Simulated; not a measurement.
# CH4BF2N: one molecule under many settings

Aim: run CH4BF2N under a spread of inputs, and see what each costs and gives.

Program: an electronic-structure code, Gaussian basis. Level of theory: the settings change from run to run. These are calculated values, not measurements.

## (1) The molecule

The geometry comes from an earlier relaxation with PBE0-D4 in a triple-zeta def2 set; it is a stationary point, not always the lowest conformer.

9 atoms, charge 0, spin multiplicity 1.

Atoms are counted from 1 here; the program's logs count them from 0.

Bond lengths: B1–C2 1.585 Å, B1–F5 1.390 Å, B1–H6 1.223 Å, B1–H7 1.240 Å, C2–N3 1.304 Å, C2–F4 1.307 Å, N3–H8 1.008 Å, N3–H9 1.009 Å. Angles: C2–B1–F5 112.6°, C2–B1–H6 107.2°, C2–B1–H7 96.9°, F5–B1–H6 116.2°, F5–B1–H7 114.2°, H6–B1–H7 108.0°, B1–C2–N3 125.1°, B1–C2–F4 122.3°, N3–C2–F4 112.3°, C2–N3–H8 117.8°, C2–N3–H9 122.2°, H8–N3–H9 119.8°.

## (2) rPW86-PBE/STO-3G

Options: charge -1, multiplicity 2.

Contents of in.yaml:

```yaml
crystal:
  periodic: [false, false, false]
  atoms:
    - {symbol: B, position_ang: [-0.009858, 1.106140, -0.450973]}
    - {symbol: C, position_ang: [0.398259, -0.379334, -0.079436]}
    - {symbol: N, position_ang: [-0.230787, -1.139273, 0.772592]}
    - {symbol: F, position_ang: [1.350986, -1.019706, -0.704481]}
    - {symbol: F, position_ang: [1.035064, 1.820133, -1.025409]}
    - {symbol: H, position_ang: [-0.517400, 1.600754, 0.545557]}
    - {symbol: H, position_ang: [-0.920647, 0.816302, -1.240434]}
    - {symbol: H, position_ang: [-0.963228, -0.720929, 1.323613]}
    - {symbol: H, position_ang: [-0.054091, -2.130289, 0.841870]}
basis:
  gaussian: {orbitals: STO-3G}
total_charge: -1
magnetization: {spin_polarized: true, initial_magnetization: 1}
hamiltonian: {xc: {name: rPW86-PBE}}
output: {forces: true}
```

The run is started by

```
dft run in.yaml --threads 2 --pin off --events-out ev --progress --plain --max-ram 4352MiB
```

The log of the run (excerpt; [...] marks lines left out):

```text
Functional definition: rPW86-PBE
  name "rPW86-PBE"
  cite "Murray, Lee & Langreth, J. Chem. Theory Comput. 5, 2754 (2009) doi:10.1021/ct900365q"
  cite "Perdew, Burke & Ernzerhof, Phys. Rev. Lett. 77, 3865 (1996) doi:10.1103/PhysRevLett.77.3865"
  parent pbe
[...]
411 factors; integrals over basis functions are off by at most 8.4e-5 eV
[...]
mean field -8591.50966881 eV, -315.7321567945 hartree, gradient 2.9e-5 eV, S^2 0.751565; 0 other end points of the search recorded, 0 dependent functions left out
[...]
reference -8591.50972797 eV, -315.7321589683 hartree; 21, 20 occupied and 8, 9 virtual orbitals, 411 factors
Total energy: -8591.50972797 eV, -315.7321589683 hartree
Atom 0 at    -0.009858     1.106140    -0.450973 Å, force    -1.809417    -0.762302    -0.264107 eV/Å
Atom 1 at     0.398259    -0.379334    -0.079436 Å, force     1.672344     7.616253    -2.792367 eV/Å
Atom 2 at    -0.230787    -1.139273     0.772592 Å, force    -3.856201    -4.484211     5.759883 eV/Å
Atom 3 at     1.350986    -1.019706    -0.704481 Å, force     4.879868    -3.347311    -3.185199 eV/Å
Atom 4 at     1.035064     1.820133    -1.025409 Å, force     0.791250     0.986043    -0.458091 eV/Å
Atom 5 at    -0.517400     1.600754     0.545557 Å, force    -0.028146     0.303830    -0.066905 eV/Å
Atom 6 at    -0.920647     0.816302    -1.240434 Å, force    -0.312413     1.328383    -0.308828 eV/Å
Atom 7 at    -0.963228    -0.720929     1.323613 Å, force    -1.205383     0.232314     1.002309 eV/Å
Atom 8 at    -0.054091    -2.130289     0.841870 Å, force    -0.131902    -1.872997     0.313306 eV/Å
Dipole moment:     0.273818    -0.856702     0.270962 e Å
```

Wall time 2.8 s (2 threads of Arm Neoverse V1, shared host).

Largest force 8.283 eV/Å, ⟨S²⟩ 0.752.

## (3) wB97X-V/aug-cc-pVTZ

Changes to in.yaml since step 2:

```diff
@@ -13,6 +13,4 @@
 basis:
-  gaussian: {orbitals: STO-3G}
-total_charge: -1
-magnetization: {spin_polarized: true, initial_magnetization: 1}
-hamiltonian: {xc: {name: rPW86-PBE}}
+  gaussian: {orbitals: aug-cc-pVTZ}
+hamiltonian: {xc: {name: wB97X-V}}
 output: {forces: true}
```

The command is unchanged.

The log of the run (excerpt; [...] marks lines left out):

```text
Functional definition: wB97X-V
  name "wB97X-V"
  cite "Mardirossian & Head-Gordon, Phys. Chem. Chem. Phys. 16, 9904 (2014) doi:10.1039/C3CP54374A"
  cite "Becke, J. Chem. Phys. 107, 8554 (1997) doi:10.1063/1.475007"
  cite "Vydrov & Van Voorhis, J. Chem. Phys. 133, 244103 (2010) doi:10.1063/1.3521275"
[...]
      + integral(e_c_pw_opposite_spin*poly(b97_u_opposite, cos0, cos1)) + vv10(b, c)
1305 factors; their error is unknown
457 factors; integrals over basis functions are off by at most 1.6e-5 eV
[...]
mean field -8703.33936196 eV, -319.8418222168 hartree, gradient 6.7e-5 eV, S^2 0.000000; 0 other end points of the search recorded, 0 dependent functions left out
[...]
reference -8703.33935906 eV, -319.8418221100 hartree; 20, 20 occupied and 302, 302 virtual orbitals, 1305 factors
Total energy: -8703.33935906 eV, -319.8418221100 hartree
Atom 0 at    -0.009858     1.106140    -0.450973 Å, force    -0.509496     0.119461     0.008365 eV/Å
Atom 1 at     0.398259    -0.379334    -0.079436 Å, force     0.054551    -0.071070     0.130979 eV/Å
Atom 2 at    -0.230787    -1.139273     0.772592 Å, force    -0.103267    -0.087636     0.098999 eV/Å
Atom 3 at     1.350986    -1.019706    -0.704481 Å, force     0.192767    -0.129777    -0.158376 eV/Å
Atom 4 at     1.035064     1.820133    -1.025409 Å, force     0.296989     0.150025    -0.124416 eV/Å
Atom 5 at    -0.517400     1.600754     0.545557 Å, force     0.038687    -0.000241     0.032326 eV/Å
Atom 6 at    -0.920647     0.816302    -1.240434 Å, force     0.036335     0.020434    -0.011575 eV/Å
Atom 7 at    -0.963228    -0.720929     1.323613 Å, force    -0.033214     0.017517     0.021255 eV/Å
Atom 8 at    -0.054091    -2.130289     0.841870 Å, force     0.026647    -0.018712     0.002443 eV/Å
Dipole moment:    -0.349801    -1.207559     0.721047 e Å
```

It took 25 s on 2 threads of Arm Neoverse V1, shared host; peak memory 1.3 GiB.

Largest force 0.523 eV/Å, dipole 6.96 D.

## (4) wB97X/cc-pVTZ-DK

Set apart from the defaults: multiplicity 3, a point charge of 0.50 e beside it.

Changes to in.yaml since step 3:

```diff
@@ -13,4 +13,5 @@
 basis:
-  gaussian: {orbitals: aug-cc-pVTZ}
-hamiltonian: {xc: {name: wB97X-V}}
+  gaussian: {orbitals: cc-pVTZ-DK, point_charges: [{charge: 0.50, position_ang: [5.978, -0.174, -0.560]}]}
+magnetization: {spin_polarized: true, initial_magnetization: 2}
+hamiltonian: {xc: {name: wB97X}}
 output: {forces: true}
```

Same command.

The log of the run (excerpt; [...] marks lines left out):

```text
Functional definition: wB97X
  name "wB97X"
  cite "Chai & Head-Gordon, J. Chem. Phys. 128, 084106 (2008) doi:10.1063/1.2834918"
  cite "Becke, J. Chem. Phys. 107, 8554 (1997) doi:10.1063/1.475007"
[...]
  # The coefficients of nought are those of the uniform gas.
[...]
      + exact_x_lr(omega)
[...]
      + integral(e_c_pw_opposite_spin*poly(b97_u_opposite, 1, cos1, cos2, cos3, cos4))
1088 factors; their error is unknown
243 factors; integrals over basis functions are off by at most 1.4e-5 eV
[...]
mean field -8705.56778540 eV, -319.9237152678 hartree, gradient 2.3e-6 eV, S^2 2.009020; 2 other end points of the search recorded, 0 dependent functions left out
[...]
reference -8705.56775875 eV, -319.9237142884 hartree; 21, 19 occupied and 185, 187 virtual orbitals, 1088 factors
Total energy: -8705.56775875 eV, -319.9237142884 hartree
Relativity: scalar
Atom 0 at    -0.009858     1.106140    -0.450973 Å, force     2.672309     1.304185     2.269060 eV/Å
Atom 1 at     0.398259    -0.379334    -0.079436 Å, force     0.945418     1.902452    -2.497818 eV/Å
Atom 2 at    -0.230787    -1.139273     0.772592 Å, force    -2.781496    -1.925080     3.262238 eV/Å
Atom 3 at     1.350986    -1.019706    -0.704481 Å, force     1.894248    -0.951758    -1.493951 eV/Å
Atom 4 at     1.035064     1.820133    -1.025409 Å, force    -1.185085    -0.562029     0.134257 eV/Å
Atom 5 at    -0.517400     1.600754     0.545557 Å, force    -0.524640     0.518016    -0.632660 eV/Å
Atom 6 at    -0.920647     0.816302    -1.240434 Å, force    -1.101679    -0.271291    -1.084831 eV/Å
Atom 7 at    -0.963228    -0.720929     1.323613 Å, force     0.057427    -0.421342    -0.067507 eV/Å
Atom 8 at    -0.054091    -2.130289     0.841870 Å, force     0.068516     0.394938     0.118662 eV/Å
Dipole moment:    -0.633334    -0.436668     0.280666 e Å
```

It took 61 s on 2 threads of Arm Neoverse V1, shared host; peak memory 0.88 GiB.

Largest force 4.699 eV/Å, dipole 3.93 D, ⟨S²⟩ 2.009.

## (5) PBE0/def2-TZVPD

This run has charge -1, multiplicity 2, density fitting with cc-pVTZ-jkfit, a point charge of 1.00 e beside it, D4 dispersion, the search for lower states set to light.

Changes to in.yaml since step 4:

```diff
@@ -13,5 +13,6 @@
 basis:
-  gaussian: {orbitals: cc-pVTZ-DK, point_charges: [{charge: 0.50, position_ang: [5.978, -0.174, -0.560]}]}
-magnetization: {spin_polarized: true, initial_magnetization: 2}
-hamiltonian: {xc: {name: wB97X}}
-output: {forces: true}
+  gaussian: {orbitals: def2-TZVPD, fitting: {mean_field: cc-pVTZ-jkfit}, point_charges: [{charge: 1.00, position_ang: [5.131, -0.984, 0.659]}]}
+total_charge: -1
+magnetization: {spin_polarized: true, initial_magnetization: 1}
+hamiltonian: {xc: {name: PBE0}, dispersion: d4}
+scf: {lower_state_search: light}
```

Same command.

The log of the run:

```text
Functional definition: PBE0
  name "PBE0"
  cite "Adamo & Barone, J. Chem. Phys. 110, 6158 (1999) doi:10.1063/1.478522"
  cite "Perdew, Burke & Ernzerhof, Phys. Rev. Lett. 77, 3865 (1996) doi:10.1103/PhysRevLett.77.3865"
  parent pbe
  parameter a = 0.25
  parameter kappa = 0.804
  parameter beta = 0.06672455060314922
  exchange = (1 - a)*pbe_x(kappa = kappa, mu = beta*pi^2/3) + a*exact_x
  correlation = pbe_c(beta = beta)
515 factors; integrals over basis functions are off by at most 8.3e-1 eV
mean field evaluation 1: about -8698.0286 eV, gradient 2.7e1 eV
mean field evaluation 2: about -8696.7831 eV, gradient 3.7e1 eV
mean field evaluation 4: about -8701.9006 eV, gradient 1.7e0 eV
mean field evaluation 8: about -8701.9260 eV, gradient 1.3e-1 eV
mean field evaluation 16: about -8701.9261 eV, gradient 1.6e-4 eV
mean field -8701.92608597 eV, -319.7898852821 hartree, gradient 3.5e-5 eV, S^2 0.750020; 0 other end points of the search recorded, 0 dependent functions left out
reference -8701.92613043 eV, -319.7898869159 hartree; 21, 20 occupied and 206, 207 virtual orbitals, 515 factors
Total energy: -8702.05583565 eV, -319.7946534948 hartree
```

Run time: 8 s. Hardware: 2 threads of Arm Neoverse V1, shared host; peak memory 0.4 GiB.

⟨S²⟩ 0.750.

## (6) B3LYP/6-31G*

Set apart from the defaults: charge +1, multiplicity 2, atoms shaken by 0.08 Å, density fitting with def2-universal-jkfit, finite nuclei, D3(BJ) with three-body dispersion, relativity set to none.

Contents of in.yaml:

```yaml
crystal:
  periodic: [false, false, false]
  atoms:
    - {symbol: B, position_ang: [-0.063134, 1.072997, -0.345878]}
    - {symbol: C, position_ang: [0.376035, -0.378802, 0.005805]}
    - {symbol: N, position_ang: [-0.195799, -1.142484, 0.733546]}
    - {symbol: F, position_ang: [1.318839, -1.116280, -0.846147]}
    - {symbol: F, position_ang: [1.138401, 1.818876, -0.949518]}
    - {symbol: H, position_ang: [-0.285503, 1.640880, 0.581595]}
    - {symbol: H, position_ang: [-0.879274, 0.849006, -1.165427]}
    - {symbol: H, position_ang: [-0.949097, -0.734919, 1.406476]}
    - {symbol: H, position_ang: [-0.012546, -2.105478, 0.910415]}
basis:
  gaussian: {orbitals: "6-31G*", fitting: {mean_field: def2-universal-jkfit}, nuclear_model: gaussian}
total_charge: 1
magnetization: {spin_polarized: true, initial_magnetization: 1}
hamiltonian: {xc: {name: B3LYP}, dispersion: d3bjatm, pseudopotentials: {relativity: none}}
output: {forces: true}
```

Launched as before.

The log of the run (excerpt; [...] marks lines left out):

```text
Functional definition: B3LYP
  name "B3LYP"
  cite "Stephens, Devlin, Chabalowski & Frisch, J. Phys. Chem. 98, 11623 (1994) doi:10.1021/j100096a001"
  cite "Becke, Phys. Rev. A 38, 3098 (1988) doi:10.1103/PhysRevA.38.3098"
  cite "Lee, Yang & Parr, Phys. Rev. B 37, 785 (1988) doi:10.1103/PhysRevB.37.785"
  cite "Vosko, Wilk & Nusair, Can. J. Phys. 58, 1200 (1980) doi:10.1139/p80-159"
[...]
453 factors; integrals over basis functions are off by at most 4.9e-2 eV
[...]
mean field -8690.83759052 eV, -319.3823905904 hartree, gradient 1.2e-5 eV, S^2 0.755505; 2 other end points of the search recorded, 0 dependent functions left out
[...]
reference -8690.83775366 eV, -319.3823965856 hartree; 20, 19 occupied and 63, 64 virtual orbitals, 453 factors
Total energy: -8691.07073226 eV, -319.3909583912 hartree
Atom 0 at    -0.063134     1.072997    -0.345878 Å, force     5.685546     0.251653    -2.315223 eV/Å
Atom 1 at     0.376035    -0.378802     0.005805 Å, force     6.237558    -0.202510    -7.429494 eV/Å
Atom 2 at    -0.195799    -1.142484     0.733546 Å, force    -5.627403    -1.842226     6.784649 eV/Å
Atom 3 at     1.318839    -1.116280    -0.846147 Å, force    -2.365942     2.620732     2.416797 eV/Å
Atom 4 at     1.138401     1.818876    -0.949518 Å, force    -2.589015    -1.504977     0.940180 eV/Å
Atom 5 at    -0.285503     1.640880     0.581595 Å, force    -1.722881     2.215356     2.203240 eV/Å
Atom 6 at    -0.879274     0.849006    -1.165427 Å, force    -1.610471     0.653433    -1.023170 eV/Å
Atom 7 at    -0.949097    -0.734919     1.406476 Å, force     1.426068    -0.887882    -1.309403 eV/Å
Atom 8 at    -0.012546    -2.105478     0.910415 Å, force     0.566540    -1.303580    -0.267576 eV/Å
Dipole moment:    -0.871509    -0.410773     0.815925 e Å
```

Run time: 3.3 s. Hardware: 2 threads of Arm Neoverse V1, shared host.

Largest force 9.703 eV/Å, ⟨S²⟩ 0.756.

(Continued in part 2 of 2.)
